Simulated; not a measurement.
# ZnIr2O4: further runs on the relaxed cell, part 2 of 3

The task, for ZnIr2O4: compute the optical spectrum and see how the gap depends on the functional.

DFT PBE, scalar-relativistic, plane waves, PAW. Steps at another level of theory say so in their titles or inputs.

## Step 3: Level of theory: r2SCAN

File input.yaml:

```yaml
crystal:
  lattice:
    - [0.0, 4.3648232348, 4.3648232348]
    - [4.3648232348, 0.0, 4.3648232348]
    - [4.3648232348, 4.3648232348, 0.0]
  atoms:
    - { symbol: Zn, position: [0.75, 0.75, 0.75] }
    - { symbol: Zn, position: [0.5, 0.5, 0.5] }
    - { symbol: Ir, position: [0.125, 0.125, 0.625] }
    - { symbol: Ir, position: [0.125, 0.625, 0.125] }
    - { symbol: Ir, position: [0.625, 0.125, 0.125] }
    - { symbol: Ir, position: [0.125, 0.125, 0.125] }
    - { symbol: O, position: [0.3633454449, 0.3633454449, 0.9099636654] }
    - { symbol: O, position: [0.3633454449, 0.9099636654, 0.3633454449] }
    - { symbol: O, position: [0.9099636654, 0.3633454449, 0.3633454449] }
    - { symbol: O, position: [0.3633454449, 0.3633454449, 0.3633454449] }
    - { symbol: O, position: [0.8866545551, 0.8866545551, 0.3400363346] }
    - { symbol: O, position: [0.8866545551, 0.3400363346, 0.8866545551] }
    - { symbol: O, position: [0.3400363346, 0.8866545551, 0.8866545551] }
    - { symbol: O, position: [0.8866545551, 0.8866545551, 0.8866545551] }
basis:
  ecutwfc: 500
kpoints:
  mp_grid: { grid: [8, 8, 8] }
  band_path:
    path:
      - [[0.0, 0.0, 0.0], [0.5, 0.0, 0.5], [0.625, 0.25, 0.625]]
      - [[0.375, 0.375, 0.75], [0.0, 0.0, 0.0], [0.5, 0.5, 0.5], [0.5, 0.25, 0.75], [0.5, 0.0, 0.5]]
    npoints: 10
hamiltonian:
  xc: r2scan
scf:
  occupations: { method: gaussian, width: 0.02 }
  n_extra_bands: 35
output:
  forces: true
  stress: true
  eigenvalues: true
  populations: true
  dos: { projected: true, de: 0.02, nscf_kmesh: { grid: [12, 12, 12] } }
  bader: false
  write_density: true
  write_potential: true
  elf: true
  volumetric_format: npy
```

Command:

```bash
$ dft run input.yaml --threads 4 --pin off --max-ram 10240MiB --backend cpu --events-out ev --progress --plain --runs-dir out
```

The program printed:

```text
Warning: RAYON_NUM_THREADS=4 ignored (pool sized by the plan → 4); use --threads N
scf.n_extra_bands = 35 over 70 filled bands (N_el = 140.0): the run solves 105 bands
Engine: dft, aarch64-unknown-linux-gnu
Pseudopotentials: kind: paw
Pseudopotential: Zn, paw, valence charge 12, recommended cutoff 500 eV (meta_gga), Zn.paw
Pseudopotential: Ir, paw, valence charge 17, recommended cutoff 500 eV (meta_gga), Ir.paw
Pseudopotential: O, paw, valence charge 6, recommended cutoff 500 eV (meta_gga), O.paw
Functional definition: r2SCAN
  parameter k0 = 0.174
  parameter k1 = 0.065
  parameter a1 = 4.9479
  exchange = r2scan_x(k0 = k0, k1 = k1, a1 = a1)
  correlation = r2scan_c
Crystal: 14 atoms, lattice volume = 166.314 Å³
Basis set: ecut = 500 eV, 4279 PW (Γ), exchange–correlation on 192×192×192 points (64 copies of the dense FFT grid, shifted against one another)
Bands: 105, of which v1, the nominal top of the filled ones, is band 70 counted from 1 (69 counted from 0)
Symmetry: 48 space group operations
Space group: Fd-3m (ITA 227), of the structure as read, at distance tolerance 5.5e-5 Å
k-points: 29 of 512
Non-local potential: Zn, projectors of the file, l = 0: 2, l = 1: 2, l = 2: 3, l = 3: 1
Non-local potential: Ir, projectors of the file, l = 0: 3, l = 1: 2, l = 2: 2, l = 3: 1
Non-local potential: O, projectors of the file, l = 0: 2, l = 1: 2, l = 2: 1
PAW form: soft (Blöchl's): semilocal exchange-correlation on the pseudo side does not see the compensation charge
PAW frozen core: Zn, regenerated for the run's functional (the file was generated under x = pbe(κ = 0.804, μ = 0.2195149727645171), c = pbe(β = 0.06672455060314922))
PAW frozen core: Ir, regenerated for the run's functional (the file was generated under x = pbe(κ = 0.804, μ = 0.2195149727645171), c = pbe(β = 0.06672455060314922))
PAW frozen core: O, regenerated for the run's functional (the file was generated under x = pbe(κ = 0.804, μ = 0.2195149727645171), c = pbe(β = 0.06672455060314922))
PAW one-centre angular grid: Zn, 590 points (default); XC on 261 of its mesh's 2673 points in the sphere
PAW one-centre angular grid: Ir, 590 points (default); XC on 160 Gauss nodes
PAW one-centre angular grid: O, 302 points (default); XC on 160 Gauss nodes
Initial density: superposition of atomic densities (neutral atoms: chi_scale 0, normalization atom), corrected by the library's trained network
Initial wavefunctions: pseudopotential atomic-orbital guess
Functional: x = r2scan, c = r2scan; τ floored in thin density (d = 2e-4 eV/Å³)
SCF iter   1: F=—  HF=-58985.263330 eV  |F-HF|=—  |Δ(HF+E_count)|=         —  Δρ=1.59e-2  dr2=1.79e-1  dr2_τ=1.33e0  ethr=1.77e-3  ⟨swp⟩=6.0  Hψ=12572  notcnv=0  defer=88
preconditioner: auto → Resta (q_TF=auto, 2.651 Å⁻¹)  ε∞=4.3  [insulator: Δε(μ)=0.923 eV  Ē_g=16.382 eV  σ=0.020 eV  W_gap=1.00  n_scr=58 (ndim 8)  ℏωp=29.9 eV  f_vac=0.065  D(μ)=0.00/eV (n_scr^D=0)  ε∞_Penn≈4.3]
SCF iter   2: F=—  HF=-58985.791149 eV  |F-HF|=—  |Δ(HF+E_count)|=   5.28e-1  Δρ=8.52e-3  dr2=5.46e-2  dr2_τ=4.40e-3  ethr=1.28e-4  ⟨swp⟩=2.0  Hψ=5325  notcnv=0  defer=765
SCF iter   3: F=—  HF=-58985.791893 eV  |F-HF|=—  |Δ(HF+E_count)|=   7.44e-4  Δρ=4.66e-3  dr2=1.30e-2  dr2_τ=1.94e-3  ethr=3.90e-5  ⟨swp⟩=2.0  Hψ=3864  notcnv=0  defer=765
SCF iter   4: F=—  HF=-58985.791800 eV  |F-HF|=—  |Δ(HF+E_count)|=   9.30e-5  Δρ=6.55e-4  dr2=4.96e-4  dr2_τ=1.27e-4  ethr=9.30e-6  ⟨swp⟩=2.0  Hψ=3936  notcnv=0  defer=765
SCF iter   5: F=—  HF=-58985.791936 eV  |F-HF|=—  |Δ(HF+E_count)|=   1.36e-4  Δρ=3.11e-4  dr2=1.03e-4  dr2_τ=3.48e-5  ethr=3.54e-7  ⟨swp⟩=2.1  Hψ=4198  notcnv=0  defer=765
SCF iter   6: F=—  HF=-58985.791930 eV  |F-HF|=—  |Δ(HF+E_count)|=   5.61e-6  Δρ=1.08e-4  dr2=2.08e-5  dr2_τ=2.18e-6  ethr=7.33e-8  ⟨swp⟩=2.0  Hψ=3686  notcnv=0  defer=765
SCF iter   7: F=—  HF=-58985.791683 eV  |F-HF|=—  |Δ(HF+E_count)|=   2.48e-4  Δρ=5.17e-5  dr2=2.91e-6  dr2_τ=3.85e-7  ethr=1.48e-8  ⟨swp⟩=2.0  Hψ=3921  notcnv=0  defer=765
SCF iter   8: F=—  HF=-58985.791683 eV  |F-HF|=—  |Δ(HF+E_count)|=   1.16e-7  Δρ=1.76e-5  dr2=3.72e-7  dr2_τ=1.45e-8  ethr=2.08e-9  ⟨swp⟩=2.1  Hψ=3500  notcnv=0  defer=765
SCF iter   9: F=-58985.791683 eV  HF=-58985.791683 eV  |F-HF|=2.84e-8  |Δ(HF+E_count)|=   3.77e-8  Δρ=6.71e-6  dr2=5.59e-8  dr2_τ=2.86e-9  ethr=7.14e-11  ⟨swp⟩=13.2  Hψ=22134  notcnv=0
SCF 1 converged in 9 iterations: F = -58985.791683 eV  dr2 = 5.59e-8
NSCF: frozen V_eff on 62 k-points
NSCF: frozen V_eff on 72 k-points
SCF converged after 9 iterations
Free energy (F): -58985.791683 eV
Harris-Foulkes:  -58985.791683 eV  (|F-HF|=2.84e-8)
Internal energy: -58985.791683 eV  (E = F + TS)
E sigma→0 (E₀):  -58985.791683 eV
Fermi energy:    13.038374 eV
--- Per-component energies (eV) ---
  E_band       = -962.052729
  E_kinetic    = 4160.284177
  E_local      = -13084.995584  (includes V_loc(G=0)·N_el)
  E_nonlocal   = 1930.171518
  E_hartree    = 5124.536736
  E_xc         = -1843.969598
  E_vxc        = -2261.275633  (∫ρ·V_xc dr)
  E_paw        = -41990.163217  (= ΣΔE_a)
  E_vpaw       = -2093.036765  (= ΣTr[D̂ρ^β])
  E_aug_tail   = 0.007712  (compensation charges beyond the density's cutoff)
  E_vtau       = 137.713991  (kinetic-family band-sum trace: ∫τ·v_τ [+ j·A + Jᵃ·Aᵃ] dr)
  E_ewald      = -13279.775089
  E_core_change = -1.888339  (= ΣΔE_core)
  E_smearing   = -0.000000  (= −TS)
  E_closure    = 0.000000  (closes the sum)
  Σ components = -58985.791683   (vs F -58985.791683, Δ=0.00e0)
--- Forces (eV/Å), atoms counted from 1 ---
  atom   1  Zn    -0.00000000     0.00000000     0.00000000
  atom   2  Zn    -0.00000000     0.00000000     0.00000000
  atom   3  Ir     0.00000000    -0.00000000    -0.00000000
  atom   4  Ir     0.00000000    -0.00000000     0.00000000
  atom   5  Ir     0.00000000    -0.00000000    -0.00000000
  atom   6  Ir     0.00000000     0.00000000    -0.00000000
  atom   7  O     -0.02691788    -0.02691788     0.02691788
  atom   8  O     -0.02691788     0.02691788    -0.02691788
  atom   9  O      0.02691788    -0.02691788    -0.02691788
  atom  10  O      0.02691788     0.02691788     0.02691788
  atom  11  O      0.02691788     0.02691788    -0.02691788
  atom  12  O      0.02691788    -0.02691788     0.02691788
  atom  13  O     -0.02691788     0.02691788     0.02691788
  atom  14  O     -0.02691788    -0.02691788    -0.02691788
  max |Σ_I F_I| component: 6.59e-17 eV/Å
--- Stress (GPa, compression-positive) ---
       -5.624182      -0.000000      -0.000000
       -0.000000      -5.624182      -0.000000
        0.000000      -0.000000      -5.624182
  P = ⅓ Tr σ = -5.6242 GPa (-56.242 kbar)
--- Band table (eV; the first three rows and the last of 29) ---
  k-point 0: bands = ["-81.2851", "-81.2771", "-81.2771", "-81.2771", "-37.8212", "-37.6693", "-37.6693", "-37.6693", "-37.5613", "-37.5613", "-37.5369", "-37.5369", "-37.5369", "-37.4993", "-37.4993", "-37.4993", "-8.9946", "-8.0859", "-8.0859", "-8.0859", "-7.7313", "-7.5817", "-7.5817", "-7.5817", "3.2802", "4.4170", "4.4170", "4.4170", "5.1090", "5.1090", "5.1090", "5.2674", "5.2674", "5.3470", "5.3470", "5.4522", "5.4575", "5.4575", "5.4575", "6.0998", "6.0998", "6.2824", "6.2824", "6.2824", "7.1705", "7.1705", "7.6019", "7.6019", "7.6019", "8.0202", "8.0202", "8.0202", "8.3719", "8.3719", "8.3719", "9.2835", "9.2835", "9.2835", "10.0329", "10.0329", "10.7752", "11.3723", "11.3723", "11.3723", "12.3340", "12.3340", "12.3340", "12.4239", "12.4239", "12.4239", "13.4943", "15.6731", "15.6731", "15.6731", "15.9734", "15.9734", "16.1650", "16.1650", "16.1650", "16.5761", "18.6937", "18.6937", "18.6937", "19.4669", "19.4669", "19.4669", "20.4477", "22.6291", "22.6291", "22.6291", "23.3471", "23.3471", "23.9148", "25.6180", "25.6180", "25.6180", "27.5943", "27.5943", "28.0386", "28.8049", "28.8049", "28.8943", "28.8943", "28.8943", "29.2734"]
  k-point 1: bands = ["-81.2848", "-81.2773", "-81.2771", "-81.2771", "-37.8161", "-37.6707", "-37.6677", "-37.6677", "-37.5604", "-37.5604", "-37.5408", "-37.5371", "-37.5371", "-37.5016", "-37.5016", "-37.4993", "-8.9575", "-8.0893", "-8.0714", "-8.0714", "-7.7568", "-7.5995", "-7.5973", "-7.5973", "3.3620", "4.4666", "4.4666", "4.4849", "5.0799", "5.0955", "5.0955", "5.2283", "5.2283", "5.3737", "5.3737", "5.4723", "5.5007", "5.5114", "5.5114", "6.0955", "6.0955", "6.2606", "6.2842", "6.2842", "7.0377", "7.0377", "7.5190", "7.7045", "7.7045", "7.8818", "7.9568", "7.9568", "8.3038", "8.3038", "8.4095", "8.9533", "9.2208", "9.2208", "10.1900", "10.1900", "10.9031", "11.4154", "11.4154", "11.4577", "12.3114", "12.3114", "12.3339", "12.4045", "12.4091", "12.4091", "13.7404", "15.4882", "15.6379", "15.6379", "15.9144", "15.9144", "16.1027", "16.1027", "16.1334", "16.8218", "18.6684", "18.7131", "18.7131", "19.4704", "19.7270", "19.7270", "20.6287", "22.5522", "22.6276", "22.6276", "23.4410", "23.4410", "24.0635", "25.0760", "25.4401", "25.4401", "27.5318", "27.5318", "28.4470", "28.4470", "28.4508", "28.8922", "28.8922", "28.9789", "29.0193"]
  k-point 2: bands = ["-81.2842", "-81.2779", "-81.2771", "-81.2771", "-37.8028", "-37.6749", "-37.6636", "-37.6636", "-37.5580", "-37.5580", "-37.5503", "-37.5377", "-37.5377", "-37.5076", "-37.5076", "-37.4993", "-8.8545", "-8.0995", "-8.0320", "-8.0320", "-7.8511", "-7.6398", "-7.6398", "-7.6212", "3.5867", "4.5881", "4.5881", "4.6412", "5.0038", "5.0552", "5.0552", "5.1880", "5.1880", "5.4451", "5.4451", "5.5231", "5.6213", "5.6213", "5.6694", "6.0583", "6.0583", "6.2105", "6.3272", "6.3272", "6.8089", "6.8089", "7.1474", "7.5050", "7.5050", "7.7149", "8.0197", "8.0197", "8.2640", "8.2853", "8.2853", "8.4982", "9.1111", "9.1111", "10.4774", "10.4774", "11.1532", "11.5314", "11.5314", "11.5745", "12.2262", "12.2262", "12.3337", "12.3449", "12.3951", "12.3951", "14.3704", "15.2428", "15.5526", "15.5526", "15.7366", "15.7366", "16.0126", "16.0126", "16.0569", "17.0122", "18.7514", "18.7902", "18.7902", "19.6170", "20.3461", "20.3461", "20.9774", "22.4845", "22.6302", "22.6302", "23.6780", "23.6780", "23.8206", "24.6238", "24.9764", "24.9764", "27.2249", "27.2249", "27.8766", "27.8766", "28.4121", "28.8263", "29.0004", "29.0004", "29.1964"]
  k-point 28: bands = ["-81.2811", "-81.2811", "-81.2771", "-81.2771", "-37.7345", "-37.7345", "-37.6462", "-37.6462", "-37.5638", "-37.5638", "-37.5452", "-37.5452", "-37.5270", "-37.5270", "-37.5147", "-37.5147", "-8.3586", "-8.3586", "-7.9701", "-7.9701", "-7.8406", "-7.8406", "-7.7486", "-7.7486", "4.4324", "4.4324", "4.8086", "4.8086", "5.1288", "5.1288", "5.1773", "5.1773", "5.3226", "5.3226", "5.4103", "5.4103", "5.6898", "5.6898", "6.0753", "6.0753", "6.1429", "6.1429", "6.7192", "6.7192", "6.7869", "6.7869", "6.9039", "6.9039", "7.0040", "7.0040", "7.6354", "7.6354", "8.0179", "8.0179", "8.2852", "8.2852", "8.3401", "8.3401", "11.3074", "11.3074", "11.4213", "11.4213", "11.9364", "11.9364", "11.9851", "11.9851", "12.4982", "12.4982", "12.5269", "12.5269", "14.2735", "14.2735", "15.0653", "15.0653", "15.6471", "15.6471", "15.8206", "15.8206", "17.4850", "17.4850", "18.5019", "18.5019", "20.5408", "20.5408", "20.8730", "20.8730", "22.3631", "22.3631", "22.9710", "22.9710", "23.6668", "23.6668", "23.9010", "23.9010", "25.2157", "25.2157", "26.0761", "26.0761", "26.9226", "26.9226", "27.3167", "27.3167", "28.4218", "28.4218", "29.2027"]
--- Löwdin populations: 14 sites ---
  site symbol       q [e]
     0     Zn     10.5631
     1     Zn     10.5631
     2     Ir     15.8762
     3     Ir     15.8762
     4     Ir     15.8762
     5     Ir     15.8762
     6      O      6.8377
     7      O      6.8377
     8      O      6.8377
     9      O      6.8377
    10      O      6.8377
    11      O      6.8377
    12      O      6.8377
    13      O      6.8377
  spilling = 0.004768 (of n_electrons = 140.000000)
```

It took 53 s on 4 threads of Arm Neoverse V2, shared host; peak memory 1.7 GiB.

By site:

```csv
atom,Löwdin electrons
Zn1,10.56
Zn2,10.56
Ir3,15.88
Ir4,15.88
Ir5,15.88
Ir6,15.88
O7,6.84
O8,6.84
O9,6.84
O10,6.84
O11,6.84
O12,6.84
O13,6.84
O14,6.84
```

The Löwdin counts miss 0.67 of the 140 electrons, which the atomic orbitals do not span, so they are no charges.

From bands.tsv, the levels nearest the gap at the path's corners, in eV from the valence-band top:

```
point  band 67  band 68  band 69  band 70  band 71  band 72  band 73  band 74
    Γ    -0.25    -0.16    -0.16    -0.16     0.91     3.09     3.09     3.09
    X    -0.23    -0.23     0.00     0.00     1.24     1.24     2.48     2.48
    U    -0.22    -0.07    -0.06    -0.06     1.59     1.69     2.56     2.57
    K    -0.22    -0.07    -0.06    -0.06     1.59     1.69     2.56     2.57
    Γ    -0.25    -0.16    -0.16    -0.16     0.91     3.09     3.09     3.09
    L    -0.36    -0.25    -0.19    -0.19     2.43     2.86     2.86     2.88
    W    -0.08    -0.08    -0.05    -0.05     1.69     1.69     2.48     2.48
    X    -0.23    -0.23     0.00     0.00     1.24     1.24     2.48     2.48
```

Highest filled and lowest empty level along the path:

```
distance (1/Å)  highest filled (eV)  lowest empty (eV)
          0.00                -0.16               0.91
          0.29                -0.15               1.52
          0.58                -0.04               1.34
          0.77                 0.00               1.26
          0.87                -0.02               1.38
          0.97                -0.06               1.59
          1.20                -0.10               2.16
          1.51                -0.16               1.41
          1.80                -0.16               0.95
          2.05                -0.19               1.79
          2.30                -0.19               2.44
          2.51                -0.14               2.21
          2.72                -0.07               1.77
          2.91                -0.05               1.68
          3.05                -0.03               1.44
          3.19                 0.00               1.25
```

Counts of states by energy window (eV from the valence-band top), total and by projection:

| from | to | total | Zn 3d | Ir 5d | O 2p |
| --- | --- | --- | --- | --- | --- |
| -8 | -7 | 20.61 | 9.28 | 2.31 | 8.07 |
| -7 | -6 | 17.00 | 5.85 | 3.07 | 7.54 |
| -6 | -5 | 11.50 | 2.51 | 1.93 | 6.54 |
| -5 | -4 | 12.93 | 1.51 | 1.32 | 9.62 |
| -4 | -3 | 3.22 | 0.25 | 0.20 | 2.70 |
| -3 | -2 | 0.48 | 0.00 | 0.40 | 0.07 |
| -2 | -1 | 6.50 | 0.02 | 5.11 | 1.10 |
| -1 | 0 | 16.91 | 0.06 | 13.67 | 2.77 |
| 0 | 1 | 0.11 | 0.00 | 0.08 | 0.03 |
| 1 | 2 | 2.23 | 0.00 | 0.88 | 0.32 |
| 2 | 3 | 6.06 | 0.01 | 3.36 | 1.35 |
| 3 | 4 | 8.90 | 0.01 | 5.19 | 2.97 |
| 4 | 5 | 2.64 | 0.00 | 0.46 | 0.72 |
| 5 | 6 | 1.43 | 0.00 | 0.12 | 0.26 |

A further 51 or so states lie below the table's range.

Density in a lattice plane of the grid's cell (edges 6.17 and 6.17 Å, at 0.340 of the third edge), which holds O.

Values in e/Å³, 12 rows by 12 columns:
```
0.82 0.26 0.26 1.06 5.65 5.33 0.89 0.25 0.26 1.00 5.49 5.11
1.72 0.24 0.10 0.23 1.45 3.40 1.12 0.19 0.10 0.28 2.27 5.49
0.87 0.23 0.06 0.06 0.18 0.50 0.44 0.15 0.05 0.07 0.28 1.00
0.39 0.25 0.10 0.05 0.07 0.18 0.29 0.17 0.07 0.05 0.10 0.26
0.52 0.52 0.25 0.19 0.15 0.19 0.52 0.47 0.17 0.15 0.19 0.25
0.43 0.52 0.43 0.87 1.14 0.44 0.35 0.52 0.29 0.44 1.12 0.89
1.28 0.33 0.34 1.57 5.52 2.95 0.44 0.19 0.18 0.50 3.40 5.33
3.26 0.49 0.20 0.60 3.85 5.52 1.14 0.15 0.07 0.18 1.45 5.65
1.47 0.49 0.20 0.21 0.60 1.57 0.87 0.19 0.05 0.06 0.23 1.06
0.45 0.33 0.20 0.20 0.20 0.34 0.43 0.25 0.10 0.06 0.10 0.26
0.52 0.53 0.33 0.49 0.49 0.33 0.52 0.52 0.25 0.23 0.24 0.26
0.37 0.52 0.45 1.47 3.26 1.28 0.43 0.52 0.39 0.87 1.72 0.82
```
Columns run along the first of these edges and rows up along the second, over one cell in 12 and 12 even steps from the bottom left corner. Atoms in the plane (fractional): O at (0.36, 0.91), O at (0.91, 0.36), O at (0.36, 0.36), O at (0.89, 0.89).

ELF in the same plane.

Ten even steps from ' ' (0.02) to '@' (0.82):
```
++::::::::++@@@@****@@@@++::::::::==@@@@%%%%@@@@
@@==......--##@@##++##@@%%==......--%%@@##==**@@
@@**::..  ..==%%@@@@@@@@@@**::..  ..==%%@@****%%
@@##--      ..==##@@@@@@@@##--      ..++%%@@@@@@
%%**--        ..--++**##**++::        ..--**%%@@
==--..            ....::......            ::--==
::::....              ........            ....::
====--::........................  ............::
--++++::..--++**++--................==****==::::
::----::::++%%@@@@%%++::..........::**@@@@@@##==
**::....::**@@@@@@@@@@##--........::##@@@@@@@@@@
@@++::....==%%@@****@@@@##--..    ..**@@@@##**%%
@@%%--..  ::**@@##++##@@@@**..    ..==%%@@%%++**
@@%%++..  ..::**%%%%@@@@@@##--      ..==%%@@@@%%
@@##==........::++##@@@@%%++::        ..--**%%@@
++==::..  ....  ..::==++==--..            ..--==
::::..      ....    ....::::....          ....::
====--....::----::....::--==--::......::......--
--++==::::==##%%##**--::--++++--..--++****++::::
..--==::::**@@@@@@@@@@++::--==--::==%%@@@@@@%%==
```
Columns run along the first of these edges and rows up along the second, over one cell in 24 and 20 even steps from the bottom left corner. Atoms in the plane (fractional): O at (0.36, 0.91), O at (0.91, 0.36), O at (0.36, 0.36), O at (0.89, 0.89).

Both are smooth fields of the valence electrons: close to the nuclei they are not physical.

Outside the cores ELF peaks at 0.85 on the O–Zn line, 0.7 Å from O; 0.85 in the shell around O, 0.6 Å from O.

(Part 2 of 3 ends here.)
